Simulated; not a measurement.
# C17H29O4P: single points with varied inputs, part 2 of 2

Gaussian basis; the settings change from run to run. Earlier steps stand in the parts before.

## (5) BHLYP/6-31G

Set apart from the defaults: charge -1, multiplicity 2, atoms shaken by 0.08 Å, a point charge of 2.00 e beside it.

The input, in.yaml:

```yaml
crystal:
  periodic: [false, false, false]
  atoms:
    - {symbol: O, position_ang: [-5.013565, 2.906299, -0.434140]}
    - {symbol: P, position_ang: [-6.078135, 1.895816, -0.216372]}
    - {symbol: O, position_ang: [-6.198143, 1.252713, 1.203901]}
    - {symbol: O, position_ang: [-7.497900, 2.431001, -0.326911]}
    - {symbol: C, position_ang: [-6.048747, 0.297333, -1.051433]}
    - {symbol: C, position_ang: [-4.812124, -0.634119, -1.108134]}
    - {symbol: C, position_ang: [-3.604707, 0.118460, -1.621097]}
    - {symbol: C, position_ang: [-2.265918, -0.781997, -1.717757]}
    - {symbol: C, position_ang: [-1.829978, -0.954348, -0.147130]}
    - {symbol: C, position_ang: [-0.577900, -1.791294, -0.016386]}
    - {symbol: C, position_ang: [-0.022128, -2.055845, 1.162005]}
    - {symbol: C, position_ang: [0.019643, -0.763148, 2.088187]}
    - {symbol: C, position_ang: [1.240754, 0.189788, 1.899034]}
    - {symbol: C, position_ang: [2.597499, -0.263355, 1.532117]}
    - {symbol: C, position_ang: [2.951689, -0.808607, 0.281065]}
    - {symbol: O, position_ang: [4.435371, -1.230837, 0.075024]}
    - {symbol: C, position_ang: [5.224916, -0.117875, -0.182209]}
    - {symbol: C, position_ang: [5.004146, 1.023305, -0.313275]}
    - {symbol: C, position_ang: [5.928221, 2.079472, -0.546520]}
    - {symbol: C, position_ang: [7.290709, 1.637117, -0.670700]}
    - {symbol: C, position_ang: [7.670150, 0.385658, -0.527826]}
    - {symbol: C, position_ang: [6.595682, -0.512083, -0.088325]}
    - {symbol: H, position_ang: [-5.521519, 1.783552, 2.083353]}
    - {symbol: H, position_ang: [-7.513878, 3.390957, -0.311984]}
    - {symbol: H, position_ang: [-6.237080, 0.609947, -2.298086]}
    - {symbol: H, position_ang: [-6.893164, -0.154066, -0.925052]}
    - {symbol: H, position_ang: [-5.054460, -1.591104, -1.442722]}
    - {symbol: H, position_ang: [-4.629227, -0.568922, -0.046332]}
    - {symbol: H, position_ang: [-3.339266, 1.099341, -1.154946]}
    - {symbol: H, position_ang: [-3.857381, 0.268833, -2.895976]}
    - {symbol: H, position_ang: [-1.439640, -0.227257, -2.202383]}
    - {symbol: H, position_ang: [-2.449534, -1.822924, -1.992020]}
    - {symbol: H, position_ang: [-2.696072, -1.464435, 0.398036]}
    - {symbol: H, position_ang: [-1.766482, 0.080268, 0.378371]}
    - {symbol: H, position_ang: [0.244214, -1.157602, -0.640018]}
    - {symbol: H, position_ang: [-0.695322, -2.725461, -0.657318]}
    - {symbol: H, position_ang: [0.950832, -2.596513, 1.255077]}
    - {symbol: H, position_ang: [-0.626987, -2.751703, 1.718945]}
    - {symbol: H, position_ang: [0.616095, -1.305078, 3.257411]}
    - {symbol: H, position_ang: [-0.813738, -0.374972, 2.231446]}
    - {symbol: H, position_ang: [0.744742, 0.642237, 0.652457]}
    - {symbol: H, position_ang: [1.183903, 0.903649, 2.285516]}
    - {symbol: H, position_ang: [3.345153, 0.702042, 1.738159]}
    - {symbol: H, position_ang: [2.775654, -1.083478, 2.381992]}
    - {symbol: H, position_ang: [2.768989, -0.120695, -0.642503]}
    - {symbol: H, position_ang: [2.470908, -1.903232, 0.007424]}
    - {symbol: H, position_ang: [3.863573, 1.416045, -0.287913]}
    - {symbol: H, position_ang: [5.793620, 3.056530, -0.832141]}
    - {symbol: H, position_ang: [8.063386, 2.380928, -0.833312]}
    - {symbol: H, position_ang: [8.648309, -0.038922, -0.551668]}
    - {symbol: H, position_ang: [6.819637, -1.674017, 0.140260]}
basis:
  gaussian: {orbitals: 6-31G, point_charges: [{charge: 2.00, position_ang: [13.465, 0.251, -0.121]}]}
total_charge: -1
magnetization: {spin_polarized: true, initial_magnetization: 1}
hamiltonian: {xc: {name: BHLYP}}
output: {forces: true}
```

The run is started by

```sh
$ dft run in.yaml --threads 2 --pin off --events-out ev --progress --plain --max-ram 20480MiB --backend cuda --devices 0, --max-vram 18GiB
```

Output, cut to the lines that bear on the results:

```text
Functional definition: BHLYP
  name "BHLYP"
  cite "Becke, J. Chem. Phys. 98, 1372 (1993) doi:10.1063/1.464304"
  cite "Becke, Phys. Rev. A 38, 3098 (1988) doi:10.1103/PhysRevA.38.3098"
  cite "Lee, Yang & Parr, Phys. Rev. B 37, 785 (1988) doi:10.1103/PhysRevB.37.785"
[...]
3527 factors; integrals over basis functions are off by at most 2.5e-4 eV
[...]
mean field -35539.03819797 eV, -1306.0355645501 hartree, gradient 8.0e-5 eV, S^2 0.776067; 1 other end points of the search recorded, 0 dependent functions left out
[...]
reference -35539.03855754 eV, -1306.0355777642 hartree; 90, 89 occupied and 170, 171 virtual orbitals, 3527 factors
Total energy: -35539.03855754 eV, -1306.0355777642 hartree
Atom 0 at    -5.013565     2.906299    -0.434140 Å, force     3.913500     3.867880    -0.728029 eV/Å
[...]
Atom 41 at     1.183903     0.903649     2.285516 Å, force    -1.300306    19.375238    11.778430 eV/Å
Atom 42 at     3.345153     0.702042     1.738159 Å, force    -1.871051    -2.860541    -0.288968 eV/Å
Atom 43 at     2.775654    -1.083478     2.381992 Å, force     0.579106     1.639812    -1.613493 eV/Å
Atom 44 at     2.768989    -0.120695    -0.642503 Å, force    -0.166049    -1.284868     1.979992 eV/Å
Atom 45 at     2.470908    -1.903232     0.007424 Å, force     0.904096     3.211947     0.884709 eV/Å
Atom 46 at     3.863573     1.416045    -0.287913 Å, force     2.749755    -0.844136    -0.163722 eV/Å
Atom 47 at     5.793620     3.056530    -0.832141 Å, force    -1.333411     1.832224    -0.353766 eV/Å
Atom 48 at     8.063386     2.380928    -0.833312 Å, force    -0.050401     0.406191    -0.350985 eV/Å
Atom 49 at     8.648309    -0.038922    -0.551668 Å, force     0.906430     0.217696    -0.116371 eV/Å
Atom 50 at     6.819637    -1.674017     0.140260 Å, force    -0.584868     3.009947    -0.779241 eV/Å
Dipole moment:    -7.205516    -0.182665     0.474334 e Å
```

It took 10 s on 1 × H100 (card shared with other runs) with 2 threads of AMD EPYC 7R13, shared host; peak host memory 1.6 GiB.

Largest force 25.477 eV/Å, ⟨S²⟩ 0.776.

## (6) All runs side by side

| level | charge | multiplicity | geometry | functions | energy (eV) | time |
| --- | --- | --- | --- | --- | --- | --- |
| wB97M-V/aug-cc-pVDZ | 0 | 1 | relaxed | 771 | -35573.187 | 20 s |
| B2GP-PLYP/STO-3G | 0 | 1 | relaxed | 143 | -35108.706 | 12 s |
| BHLYP/STO-3G | 0 | 1 | relaxed | 143 | -35127.506 | 7.5 s |
| BHLYP/6-31G | -1 | 2 | shaken, point charge | 260 | -35539.039 | 10 s |

## (7) Results

The summary covers parts 1 to 2.

| quantity | value |
| --- | --- |
| runs | 4 |
| quickest | BHLYP/STO-3G, 7.5 s |
| slowest | wB97M-V/aug-cc-pVDZ, 20 s |
| spread of total energies, same state and geometry | 464.5 eV |
| dipole, same state and geometry | 1.90 to 2.52 D |

**Reading.** Run time spans a factor of 3, from BHLYP/STO-3G to wB97M-V/aug-cc-pVDZ. The jobs differ in tasks and options as well as level. The totals spread over 464 eV; they can't be compared across methods or bases. Some of these runs are scalar-relativistic and others not, which shifts the totals of all-electron atoms past neon by eV; core potentials, where a basis has them, take the core out of the total altogether. At the r2SCAN-D4/def2-SVP geometry and in the same state, runs without warnings or point charges leave forces up to 3.84 eV/Å (B2GP-PLYP/STO-3G). At that geometry and state the dipole changes by 33 % between the lowest and highest value.
